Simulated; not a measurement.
# ThTe: stress in a strained cell, part 2 of 2

Aim: deform ThTe (x and y strained by +1 %, z held) and compute stress, forces and field gradients with LAPW, PAW and all-electron datasets made for the crystal.

DFT PBE; a database cell (COD). «Crystal datasets» are all-electron PAW datasets made for this crystal. The steps go on from the part before.

**5. All-electron PAW on datasets made for the crystal**

input.yaml reads:

```yaml
crystal:
  lattice:
    - [3.86527, 0.0, 0.0]
    - [0.0, 3.86527, 0.0]
    - [0.0, 0.0, 3.827]
  atoms:
    - { symbol: Th, position: [0.0, 0.0, 0.0] }
    - { symbol: Te, position: [0.5, 0.5, 0.5] }
kpoints:
  mp_grid: { grid: [9, 9, 9] }
scf:
  occupations: { method: fermi_dirac, width: 0.05 }
hamiltonian:
  xc: pbe
  pseudopotentials: { kind: all_electron, datasets: crystal }
output:
  forces: true
  stress: true
  eigenvalues: true
  efg: { contact_densities: true }
```

The run is started by

```console
dft run input.yaml --threads 1 --pin off --max-ram 2048MiB --backend cpu --events-out ev --progress --plain --runs-dir out
```

Output:

```text
hamiltonian.pseudopotentials.datasets: crystal makes datasets for this crystal and solves the spheres of its atoms anew in each pass: cutoff 280.0 eV, the density's 1120.0 eV; for an error of 0.50 meV an atom under PBE, 1.0 meV for the cell; an energy difference from a run of another recipe may be off by several times the error for the cell, under r2SCAN by more, where some 0.1 meV an atom stays at smaller errors; Te in spheres of 1.376 Å, 16 of its electrons in bands; Th in spheres of 1.376 Å, 12 of its electrons in bands
band count auto-derived: 27 (N_el = 28.0; filled up to band 14; 18 by the electrons, moments and atoms)
Te, Th: output.efg is read without spin–orbit coupling, which moves field gradients at and beside such atoms by some per cent and up to a factor of two; PAW files take it under magnetization.noncollinear and magnetization.spin_orbit
Engine: dft
Pseudopotentials: kind: all_electron
Pseudopotential: Th, paw, valence charge 12, recommended cutoff 280 eV (normal), Koelling and Harmon's equation, gaussian nucleus
Pseudopotential: Te, paw, valence charge 16, recommended cutoff 280 eV (normal), Koelling and Harmon's equation, gaussian nucleus
Functional definition: PBE
  parameter kappa = 0.804
  parameter beta = 0.06672455060314922
  exchange = pbe_x(kappa = kappa, mu = beta*pi^2/3)
  correlation = pbe_c(beta = beta)
Crystal: 2 atoms, lattice volume = 57.177 Å³
Basis set: ecut = 280 eV, 619 PW (Γ), exchange–correlation on 48×48×48 points (8 copies of the dense FFT grid, shifted against one another)
Bands: 27, of which v1, the nominal top of the filled ones, is band 14 counted from 1 (13 counted from 0)
Symmetry: 16 space group operations
Space group: P4/mmm (ITA 123), of the structure as read, at distance tolerance 3.9e-5 Å
k-points: 75 of 729
Non-local potential: Th, projectors of the file, l = 0: 2, l = 1: 2, l = 2: 1, l = 3: 2
Non-local potential: Te, projectors of the file, l = 0: 1, l = 1: 1, l = 2: 2
PAW form: soft (Blöchl's): semilocal exchange-correlation on the pseudo side does not see the compensation charge
PAW one-centre angular grid: Th, 590 points (default); XC on its mesh's 1799 points in the sphere
PAW one-centre angular grid: Te, 590 points (default); XC on its mesh's 1857 points in the sphere
Initial density: superposition of atomic densities (neutral atoms: chi_scale 0, normalization atom)
Initial wavefunctions: pseudopotential atomic-orbital guess
Functional: x = pbe(κ = 0.804, μ = 0.2195149727645171), c = pbe(β = 0.06672455060314922)
iter 1 solved again at ethr=1.06e-2 eV; its pass at ethr=1.00e-1 eV (dr2=2.97e0 eV) is discarded
SCF iter   1: F=—  HF=-904190.220954 eV  |F-HF|=—  |Δ(HF+E_count)|=         —  Δρ=6.49e-2  dr2=2.95e0  ethr=1.06e-2  ⟨swp⟩=3.0  Hψ=10501  notcnv=0
preconditioner: auto → Kerker (q_TF=auto, 2.422 Å⁻¹)  [metal: Δε(μ)=0.001 eV  Ē_g=13.506 eV  σ=0.050 eV  W_gap=0.00  n_scr=18 (ndim 8)  ℏωp=19.6 eV  f_vac=0.000  D(μ)=1.28/eV (n_scr^D=6)]
SCF iter   2: F=—  HF=-904189.876587 eV  |F-HF|=—  |Δ(HF+E_count)|=   3.44e-1  Δρ=4.07e-2  dr2=1.22e0  ethr=1.05e-2  ⟨swp⟩=2.0  Hψ=4052  notcnv=0  defer=1
iter 3 solved again at ethr=6.42e-5 eV; its pass at ethr=4.37e-3 eV (dr2=1.80e-2 eV) is discarded
SCF iter   3: F=—  HF=-904189.324821 eV  |F-HF|=—  |Δ(HF+E_count)|=   5.52e-1  Δρ=7.02e-3  dr2=1.81e-2  ethr=6.42e-5  ⟨swp⟩=2.5  Hψ=10371  notcnv=0  defer=23
SCF iter   4: F=—  HF=-904189.346888 eV  |F-HF|=—  |Δ(HF+E_count)|=   2.21e-2  Δρ=2.11e-3  dr2=3.43e-3  ethr=6.42e-5  ⟨swp⟩=3.2  Hψ=4106  notcnv=0  defer=3
SCF iter   5: F=—  HF=-904189.347017 eV  |F-HF|=—  |Δ(HF+E_count)|=   1.30e-4  Δρ=7.33e-4  dr2=4.41e-4  ethr=1.22e-5  ⟨swp⟩=3.0  Hψ=3668  notcnv=0  defer=2
SCF iter   6: F=—  HF=-904189.346808 eV  |F-HF|=—  |Δ(HF+E_count)|=   2.09e-4  Δρ=3.04e-4  dr2=6.91e-5  ethr=1.57e-6  ⟨swp⟩=3.0  Hψ=4830  notcnv=0  defer=1
SCF iter   7: F=—  HF=-904189.346782 eV  |F-HF|=—  |Δ(HF+E_count)|=   2.58e-5  Δρ=1.32e-4  dr2=1.34e-5  ethr=2.47e-7  ⟨swp⟩=3.0  Hψ=3760  notcnv=0
SCF iter   8: F=—  HF=-904189.346771 eV  |F-HF|=—  |Δ(HF+E_count)|=   1.10e-5  Δρ=5.66e-5  dr2=2.48e-6  ethr=4.80e-8  ⟨swp⟩=3.0  Hψ=3306  notcnv=0
SCF iter   9: F=—  HF=-904189.346770 eV  |F-HF|=—  |Δ(HF+E_count)|=   1.49e-6  Δρ=9.50e-6  dr2=5.67e-8  ethr=8.86e-9  ⟨swp⟩=3.0  Hψ=3773  notcnv=0
SCF iter  10: F=-904189.346770 eV  HF=-904189.346770 eV  |F-HF|=1.05e-9  |Δ(HF+E_count)|=   4.89e-8  Δρ=1.26e-6  dr2=6.75e-10  ethr=2.03e-10  ⟨swp⟩=3.8  Hψ=3955  notcnv=0
SCF 1 converged in 10 iterations: F = -904189.346771 eV  dr2 = 6.75e-10
  Residual-converged pass: ⟨swp⟩=4.0  Hψ=4448  notcnv=0  max |occ|·‖R‖ = 5.2e-6 eV (tolerance 5.3e-6 eV)  dr2=6.25e-10  dr2_onsite=1.60e-9  max |Δocc| = 3.9e-9
SCF converged after 10 iterations
Free energy (F): -904189.346771 eV
Harris-Foulkes:  -904189.346771 eV  (|F-HF|=1.05e-9)
Internal energy: -904189.334796 eV  (E = F + TS)
E sigma→0 (E₀):  -904189.340783 eV
Entropy (-TS):   -0.011975 eV (-5.987 meV/atom)
Past the cutoff: the bands carry plane waves up to 1.75 times it, of which those up to 1.5 times it add -0.000623 eV an atom, each by itself; the spheres take 0.000157 eV an atom off the energy for waves past 1.75 times it
By the cutoff:   a pressure is off by up to 0.005 GPa (1.2 times the spheres' own share and the shells' term, over an atom's volume, and 0.004 GPa: a bound that held against runs at twice the plane waves)
Past the cutoffs: a stress includes 0.0004 GPa for waves and charges beyond them, in addition to the slope of what the spheres take
In the spheres:  the bands' charges fall short by 3.3e-6 e at most (sound up to 1e-3)
Fermi energy:    19.566889 eV
--- Per-component energies (eV) ---
  The terms above E_closure are by the made datasets' own strengths, without shells solved beside the bands.
--- Forces (eV/Å), atoms counted from 1 ---
  atom   1  Th    -0.00000000     0.00000000     0.00000000
  atom   2  Te     0.00000000    -0.00000000    -0.00000000
  max |Σ_I F_I| component: 1.89e-29 eV/Å
--- Stress (GPa, compression-positive) ---
       -0.268699      -0.000000      -0.000000
       -0.000000      -0.268699      -0.000000
       -0.000000      -0.000000       0.908128
  P = ⅓ Tr σ = 0.1236 GPa (1.236 kbar)
--- PAW observables at the nuclei: V_zz in 10²¹ V/m², potentials from the cell's mean, atoms counted from 1 ---
  atom   1  Th V_zz =    +0.084552   η = 0.0000   by run symmetry: allowed
            electrostatic potential = -20420.266065 V   contact ρ = 31047179.938414 e/Å³
  atom   2  Te V_zz =    -0.836696   η = 0.0000   by run symmetry: allowed
            electrostatic potential = -8655.687796 V   contact ρ = 1468545.392155 e/Å³
--- Band table (eV; the first three rows and the last of 75) ---
  k-point 0: bands = ["-20.5858", "-17.9537", "-17.9520", "-17.9520", "-17.9491", "-17.9480", "1.7330", "1.7330", "1.7725", "6.5082", "17.5165", "17.5250", "17.5250", "17.5346", "17.6285", "20.8721", "20.8721", "20.9011", "21.0138", "21.3340", "22.2496", "22.2496", "22.2786", "22.7266"]
  k-point 1: bands = ["-20.5818", "-17.9537", "-17.9523", "-17.9523", "-17.9491", "-17.9471", "1.6385", "1.7453", "1.7453", "6.6817", "16.5338", "17.4243", "17.4243", "17.5931", "18.2221", "20.8202", "20.8541", "20.8541", "21.2957", "21.5903", "22.0028", "22.0028", "22.4529", "22.7959"]
  k-point 2: bands = ["-20.5716", "-17.9537", "-17.9529", "-17.9529", "-17.9490", "-17.9449", "1.3291", "1.7768", "1.7768", "7.1193", "15.1568", "17.1664", "17.1664", "17.8130", "19.1218", "20.5822", "20.8384", "20.8384", "21.2105", "21.7962", "21.7962", "22.1294", "22.9622", "23.2932"]
  k-point 74: bands = ["-20.4963", "-17.9573", "-17.9559", "-17.9557", "-17.9392", "-17.9373", "1.2402", "1.2650", "1.2704", "8.3084", "13.8778", "13.8904", "14.0930", "20.8856", "20.9272", "20.9308", "21.5344", "21.5526", "21.5604", "21.5930", "23.0860", "23.5068", "23.5456", "25.8501"]
```

It took 12 s on 1 thread of AMD EPYC 9R14 (Zen 4), shared host; peak memory 0.76 GiB.

Result: pressure 0.12 GPa; no gap; Vzz Th1 0.08 (η = 0.00), Te2 -0.84 (η = 0.00) (10²¹ V/m²).

**6. Stress and forces compared**

Stress (GPa, compression positive):

```csv
method,xx,yy,zz,yz,xz,xy
LAPW,-0.27,-0.27,0.91,0.00,0.00,0.00
PAW,-0.32,-0.32,0.86,0.00,0.00,0.00
crystal datasets,-0.27,-0.27,0.91,0.00,0.00,0.00
```

```
          method  pressure (GPa)  Vzz Th1 (10²¹ V/m²)  Vzz Te2 (10²¹ V/m²)  SCF cycles, all passes   time
            LAPW            0.12                    –                    –                      10   13 s
             PAW            0.07                 0.10                -0.86                       6  4.2 s
crystal datasets            0.12                 0.08                -0.84                      10   12 s
```

**7. Outcome**

What follows sums up all 2 parts.

| quantity | value |
| --- | --- |
| pressure | LAPW 0.12, PAW 0.07, crystal datasets 0.12 GPa |
| largest shear or deviatoric stress (LAPW) | 0.78 GPa |

**Reading.** The largest part of the stress beyond the pressure is 0.78 GPa in size, in the zz component; the atoms are carried along and not relaxed. No run of the undeformed cell stands beside it, so the pressure holds what the given cell had before the change. PAW: stress within 0.05 GPa of LAPW. Crystal datasets: stress within 0.01 GPa of LAPW. Spin-orbit coupling is left out, though the cell holds Th; in elements this heavy it can shift bands and gaps by tenths of an eV.
